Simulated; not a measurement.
**CH5MoNO2S: single points with varied inputs**

How do the results and run time of CH5MoNO2S respond when the settings are drawn wide?

Program: an electronic-structure code, Gaussian basis. Level of theory: the settings change from run to run. These are calculated values, not measurements.

### 1 The molecule

The structure was relaxed beforehand with PBE0-D4 in a triple-zeta def2 set. Mo takes a core potential in def2 sets; no spin-orbit term is included.

SMILES `C[O][Mo]([NH2])(=[O])=[S]`, 11 atoms, charge 0, spin multiplicity 1.

Atoms are counted from 1 here; the program's logs count them from 0.

Bond lengths: C1–O2 1.406 Å, C1–H7 1.094 Å, C1–H8 1.094 Å, C1–H9 1.092 Å, O2–Mo3 1.851 Å, Mo3–N4 1.919 Å, Mo3–O5 1.673 Å, Mo3–S6 2.120 Å, N4–H10 1.009 Å, N4–H11 1.010 Å. Angles: O2–C1–H7 110.4°, O2–C1–H8 110.5°, O2–C1–H9 108.5°, H7–C1–H8 109.0°, H7–C1–H9 108.9°, H8–C1–H9 109.5°, C1–O2–Mo3 133.7°, O2–Mo3–N4 110.5°, O2–Mo3–O5 108.7°, O2–Mo3–S6 108.3°, N4–Mo3–O5 108.6°, N4–Mo3–S6 108.2°, O5–Mo3–S6 112.6°, Mo3–N4–H10 124.5°, Mo3–N4–H11 122.6°, H10–N4–H11 111.9°.

### 2 PBEsol/def2-TZVP

This run has finite nuclei, a point charge of 1.00 e beside it, relativity set to none, high accuracy.

File in.yaml:

```yaml
crystal:
  periodic: [false, false, false]
  atoms:
    - {symbol: C, position_ang: [-1.200919, -1.597715, 0.172321]}
    - {symbol: O, position_ang: [-0.931438, -0.404405, -0.520893]}
    - {symbol: Mo, position_ang: [0.015148, 1.131272, -0.105604]}
    - {symbol: N, position_ang: [1.888007, 0.874706, -0.436474]}
    - {symbol: O, position_ang: [-0.532832, 2.378371, -1.077190]}
    - {symbol: S, position_ang: [-0.242779, 1.532019, 1.960174]}
    - {symbol: H, position_ang: [-0.319163, -2.245969, 0.173332]}
    - {symbol: H, position_ang: [-1.487837, -1.384632, 1.206733]}
    - {symbol: H, position_ang: [-2.019327, -2.114620, -0.334136]}
    - {symbol: H, position_ang: [2.553074, 0.562671, 0.254722]}
    - {symbol: H, position_ang: [2.343266, 1.211102, -1.272384]}
basis:
  gaussian: {orbitals: def2-TZVP, nuclear_model: gaussian, point_charges: [{charge: 1.00, position_ang: [7.348, -0.098, -0.227]}]}
hamiltonian: {xc: {name: PBEsol}, pseudopotentials: {relativity: none}}
accuracy: high
output: {forces: true}
```

On the command line:

```console
> dft run in.yaml --threads 4 --pin off --events-out ev --progress --plain --max-ram 11315MiB
```

The program printed, cut to the lines that bear on the results:

```text
Functional definition: PBEsol
  name "PBEsol"
  cite "Perdew et al., Phys. Rev. Lett. 100, 136406 (2008) doi:10.1103/PhysRevLett.100.136406"
  cite "Perdew, Burke & Ernzerhof, Phys. Rev. Lett. 77, 3865 (1996) doi:10.1103/PhysRevLett.77.3865"
  parent pbesol
[...]
4214 factors; integrals over basis functions are off by at most 5.4e-8 eV
[...]
mean field -19346.71150309 eV, -710.9785340664 hartree, gradient 6.5e-8 eV, S^2 0.000000; 0 other end points of the search recorded, 0 dependent functions left out
[...]
reference -19346.71150972 eV, -710.9785343102 hartree; 32, 32 occupied and 199, 199 virtual orbitals, 4214 factors
Total energy: -19346.71150972 eV, -710.9785343102 hartree
Atom 0 at    -1.200919    -1.597715     0.172321 Å, force    -0.017173     0.096716    -0.058516 eV/Å
Atom 1 at    -0.931438    -0.404405    -0.520893 Å, force     0.000391     0.107316    -0.134369 eV/Å
Atom 2 at     0.015148     1.131272    -0.105604 Å, force    -0.191718    -0.692055     0.330142 eV/Å
Atom 3 at     1.888007     0.874706    -0.436474 Å, force     0.233280    -0.093358    -0.043287 eV/Å
Atom 4 at    -0.532832     2.378371    -1.077190 Å, force    -0.305521     0.771465    -0.562845 eV/Å
Atom 5 at    -0.242779     1.532019     1.960174 Å, force    -0.021760     0.074425     0.350450 eV/Å
Atom 6 at    -0.319163    -2.245969     0.173332 Å, force     0.279441    -0.218534    -0.000741 eV/Å
Atom 7 at    -1.487837    -1.384632     1.206733 Å, force    -0.092099     0.072163     0.337788 eV/Å
Atom 8 at    -2.019327    -2.114620    -0.334136 Å, force    -0.260445    -0.169817    -0.157564 eV/Å
Atom 9 at     2.553074     0.562671     0.254722 Å, force     0.197653    -0.126691     0.360369 eV/Å
Atom 10 at     2.343266     1.211102    -1.272384 Å, force     0.129648     0.178212    -0.425135 eV/Å
Dipole moment:     0.259329    -0.648324    -0.066352 e Å
```

Run time: 9 s. Hardware: 4 threads of Intel Xeon 6975P-C, shared host; peak memory 1.4 GiB.

Largest force 1.003 eV/Å, dipole 3.37 D.

### 3 r2SCAN/x2c-TZVPPall

This run has D4 dispersion.

Edit in.yaml of step 2 so:

```diff
@@ -15,5 +15,4 @@
 basis:
-  gaussian: {orbitals: def2-TZVP, nuclear_model: gaussian, point_charges: [{charge: 1.00, position_ang: [7.348, -0.098, -0.227]}]}
-hamiltonian: {xc: {name: PBEsol}, pseudopotentials: {relativity: none}}
-accuracy: high
+  gaussian: {orbitals: x2c-TZVPPall}
+hamiltonian: {xc: {name: r2SCAN}, dispersion: d4}
 output: {forces: true}
```

Same command.

The program printed, cut to the lines that bear on the results:

```text
Functional definition: r2SCAN
  name "r2SCAN"
  cite "Furness, Kaplan, Ning, Perdew & Sun, J. Phys. Chem. Lett. 11, 8208 (2020) doi:10.1021/acs.jpclett.0c02405"
  cite "Furness, Kaplan, Ning, Perdew & Sun, J. Phys. Chem. Lett. 11, 9248 (2020) doi:10.1021/acs.jpclett.0c03077"
  parent r2scan
[...]
1755 factors; their error is unknown
[...]
mean field -127741.04190040 eV, -4694.3967038516 hartree, gradient 2.3e-5 eV, S^2 0.000000; 0 other end points of the search recorded, 0 dependent functions left out
[...]
reference -127741.04192315 eV, -4694.3967046877 hartree; 46, 46 occupied and 269, 269 virtual orbitals, 1755 factors
Total energy: -127741.12126084 eV, -4694.3996202939 hartree
Relativity: scalar
Atom 0 at    -1.200919    -1.597715     0.172321 Å, force    -0.057103    -0.277159     0.154055 eV/Å
Atom 1 at    -0.931438    -0.404405    -0.520893 Å, force    -0.175795    -0.069101    -0.238079 eV/Å
Atom 2 at     0.015148     1.131272    -0.105604 Å, force     0.188445    -0.264138     0.200630 eV/Å
Atom 3 at     1.888007     0.874706    -0.436474 Å, force     0.272036    -0.047312    -0.057357 eV/Å
Atom 4 at    -0.532832     2.378371    -1.077190 Å, force    -0.262435     0.566434    -0.475537 eV/Å
Atom 5 at    -0.242779     1.532019     1.960174 Å, force    -0.063076     0.071730     0.439613 eV/Å
Atom 6 at    -0.319163    -2.245969     0.173332 Å, force    -0.005633     0.010903     0.001557 eV/Å
Atom 7 at    -1.487837    -1.384632     1.206733 Å, force     0.006616     0.003842    -0.014104 eV/Å
Atom 8 at    -2.019327    -2.114620    -0.334136 Å, force     0.011983     0.008917     0.002606 eV/Å
Atom 9 at     2.553074     0.562671     0.254722 Å, force     0.043060    -0.009612     0.003727 eV/Å
Atom 10 at     2.343266     1.211102    -1.272384 Å, force     0.041904     0.005496    -0.017110 eV/Å
Dipole moment:     0.504915    -0.667074    -0.117635 e Å
```

Wall time 6 s (4 threads of Intel Xeon 6975P-C, shared host); peak memory 0.64 GiB.

Largest force 0.785 eV/Å, dipole 4.06 D.

### 4 wB97X-V/def2-mTZVPP

This run has high accuracy, the search for lower states set to light.

Edit in.yaml of step 3 so:

```diff
@@ -15,4 +15,6 @@
 basis:
-  gaussian: {orbitals: x2c-TZVPPall}
-hamiltonian: {xc: {name: r2SCAN}, dispersion: d4}
+  gaussian: {orbitals: def2-mTZVPP}
+hamiltonian: {xc: {name: wB97X-V}}
+accuracy: high
+scf: {lower_state_search: light}
 output: {forces: true}
```

The command is unchanged.

The program printed, cut to the lines that bear on the results:

```text
Functional definition: wB97X-V
  name "wB97X-V"
  cite "Mardirossian & Head-Gordon, Phys. Chem. Chem. Phys. 16, 9904 (2014) doi:10.1039/C3CP54374A"
  cite "Becke, J. Chem. Phys. 107, 8554 (1997) doi:10.1063/1.475007"
  cite "Vydrov & Van Voorhis, J. Chem. Phys. 133, 244103 (2010) doi:10.1063/1.3521275"
[...]
      + integral(e_c_pw_opposite_spin*poly(b97_u_opposite, cos0, cos1)) + vv10(b, c)
3634 factors; integrals over basis functions are off by at most 6.2e-8 eV
595 factors; integrals over basis functions are off by at most 1.6e-9 eV
[...]
mean field -19394.65241168 eV, -712.7403299615 hartree, gradient 7.4e-8 eV, S^2 0.000000; 0 other end points of the search recorded, 0 dependent functions left out
[...]
reference -19394.65241134 eV, -712.7403299493 hartree; 32, 32 occupied and 144, 144 virtual orbitals, 3634 factors
Total energy: -19394.65241134 eV, -712.7403299493 hartree
[...]
Atom 1 at    -0.931438    -0.404405    -0.520893 Å, force    -0.217362    -0.090300    -0.411765 eV/Å
Atom 2 at     0.015148     1.131272    -0.105604 Å, force     0.108158     0.050760     0.479582 eV/Å
Atom 3 at     1.888007     0.874706    -0.436474 Å, force     0.277707    -0.076694    -0.106619 eV/Å
Atom 4 at    -0.532832     2.378371    -1.077190 Å, force    -0.182053     0.397599    -0.351880 eV/Å
Atom 5 at    -0.242779     1.532019     1.960174 Å, force    -0.016993     0.040376     0.164528 eV/Å
Atom 6 at    -0.319163    -2.245969     0.173332 Å, force     0.057900    -0.031453    -0.005795 eV/Å
Atom 7 at    -1.487837    -1.384632     1.206733 Å, force    -0.023202     0.026423     0.063696 eV/Å
Atom 8 at    -2.019327    -2.114620    -0.334136 Å, force    -0.048887    -0.025725    -0.031402 eV/Å
Atom 9 at     2.553074     0.562671     0.254722 Å, force     0.054928    -0.014149     0.080536 eV/Å
Atom 10 at     2.343266     1.211102    -1.272384 Å, force     0.047112     0.039982    -0.080180 eV/Å
Dipole moment:     0.505212    -0.648120    -0.101905 e Å
```

It took 30 s on 4 threads of Intel Xeon 6975P-C, shared host; peak memory 1.5 GiB.

Largest force 0.561 eV/Å, dipole 3.98 D.

### 5 B97M-V/ANO-RCC-VTZP

Edit in.yaml of step 4 so:

```diff
@@ -15,6 +15,4 @@
 basis:
-  gaussian: {orbitals: def2-mTZVPP}
-hamiltonian: {xc: {name: wB97X-V}}
-accuracy: high
-scf: {lower_state_search: light}
+  gaussian: {orbitals: ANO-RCC-VTZP}
+hamiltonian: {xc: {name: B97M-V}}
 output: {forces: true}
```

Launched as before.

The program printed, cut to the lines that bear on the results:

```text
Functional definition: B97M-V
  name "B97M-V"
  cite "Mardirossian & Head-Gordon, J. Chem. Phys. 142, 074111 (2015) doi:10.1063/1.4907719"
  cite "Becke, J. Chem. Phys. 107, 8554 (1997) doi:10.1063/1.475007"
  cite "Vydrov & Van Voorhis, J. Chem. Phys. 133, 244103 (2010) doi:10.1063/1.3521275"
  # Of w^i u^j: cxij and so on, Table III.
[...]
  gx(w, u) = cx00 + cx01*u + cx02*u^2 + (cx10 + cx11*u)*w
  gss(w, u) = css00 + css02*u^2 + css10*w + (css32*w^3 + css42*w^4)*u^2
  gos(w, u) = cos00 + cos01*u + cos03*u^3 + cos10*w + cos32*w^3*u^2
[...]
      + integral(e_c_pw_mod_opposite_spin*gos(b97_w_opposite, b97_u_opposite)) + vv10(b, c)
2094 factors; their error is unknown
[...]
mean field -127715.77407587 eV, -4693.4681284274 hartree, gradient 8.9e-5 eV, S^2 0.000000; 0 other end points of the search recorded, 0 dependent functions left out
[...]
Atom 1 at    -0.931438    -0.404405    -0.520893 Å, force    -0.187296    -0.229814    -0.118526 eV/Å
Atom 2 at     0.015148     1.131272    -0.105604 Å, force     0.007156     0.083202     0.006648 eV/Å
Atom 3 at     1.888007     0.874706    -0.436474 Å, force     0.438989    -0.047359    -0.081845 eV/Å
Atom 4 at    -0.532832     2.378371    -1.077190 Å, force    -0.112982     0.196869    -0.198095 eV/Å
Atom 5 at    -0.242779     1.532019     1.960174 Å, force    -0.059415     0.044122     0.352130 eV/Å
Atom 6 at    -0.319163    -2.245969     0.173332 Å, force    -0.173098     0.116755     0.005820 eV/Å
Atom 7 at    -1.487837    -1.384632     1.206733 Å, force     0.057393    -0.043732    -0.193774 eV/Å
Atom 8 at    -2.019327    -2.114620    -0.334136 Å, force     0.167256     0.103124     0.103540 eV/Å
Atom 9 at     2.553074     0.562671     0.254722 Å, force    -0.070780     0.074820    -0.183181 eV/Å
Atom 10 at     2.343266     1.211102    -1.272384 Å, force    -0.019518    -0.085286     0.190646 eV/Å
Dipole moment:     0.497797    -0.646965    -0.122181 e Å
```

Run time: 18 s. Hardware: 4 threads of Intel Xeon 6975P-C, shared host; peak memory 0.96 GiB.

Largest force 0.449 eV/Å, dipole 3.96 D.

### 6 RPA/def2-TZVPP

This run has atoms shaken by 0.08 Å.

File in.yaml:

```yaml
crystal:
  periodic: [false, false, false]
  atoms:
    - {symbol: C, position_ang: [-1.147615, -1.587996, 0.203694]}
    - {symbol: O, position_ang: [-0.843906, -0.333701, -0.559498]}
    - {symbol: Mo, position_ang: [0.036470, 1.172466, -0.139950]}
    - {symbol: N, position_ang: [1.915375, 0.841514, -0.311706]}
    - {symbol: O, position_ang: [-0.547853, 2.409358, -1.069692]}
    - {symbol: S, position_ang: [-0.208867, 1.632918, 1.864096]}
    - {symbol: H, position_ang: [-0.322400, -2.262119, 0.236307]}
    - {symbol: H, position_ang: [-1.564954, -1.368731, 1.210220]}
    - {symbol: H, position_ang: [-1.998380, -2.175567, -0.193467]}
    - {symbol: H, position_ang: [2.548069, 0.724779, 0.242698]}
    - {symbol: H, position_ang: [2.323557, 1.143104, -1.357300]}
basis:
  gaussian: {orbitals: def2-TZVPP}
hamiltonian: {xc: {name: HF}}
correlation: {method: rpa}
```

Same command.

The program printed:

```text
Functional definition: HF
  name "HF"
  cite "Fock, Z. Phys. 61, 126 (1930) doi:10.1007/BF01340294"
  parent pbe
  exchange = exact_x
  correlation = 0
1807 factors; integrals over basis functions are off by at most 1.3e-3 eV
mean field evaluation 1: about -19313.5811 eV, gradient 7.3e1 eV
mean field evaluation 2: about -19314.0174 eV, gradient 7.4e1 eV
mean field evaluation 4: about -19323.4087 eV, gradient 1.4e1 eV
mean field evaluation 8: about -19323.8428 eV, gradient 1.4e0 eV
mean field evaluation 16: about -19323.8503 eV, gradient 1.6e-6 eV
mean field -19323.85030617 eV, -710.1384005757 hartree, gradient 1.9e-6 eV, S^2 0.000000; 0 other end points of the search recorded, 0 dependent functions left out; unrestricted orbitals would lower it
9 core orbitals not correlated: weight in the atoms' cores, before any rotation towards them, 1.000 or more for the frozen orbitals, at most 0.000 for the correlated occupied ones
reference -19323.85030617 eV, -710.1384005757 hartree; 23, 23 occupied and 260, 260 virtual orbitals, 1807 factors
Total energy: -19372.05160321 eV, -711.9097655696 hartree
```

Run time: 7 s. Hardware: 4 threads of Intel Xeon 6975P-C, shared host; peak memory 0.88 GiB.

[end of part 1 of 2]
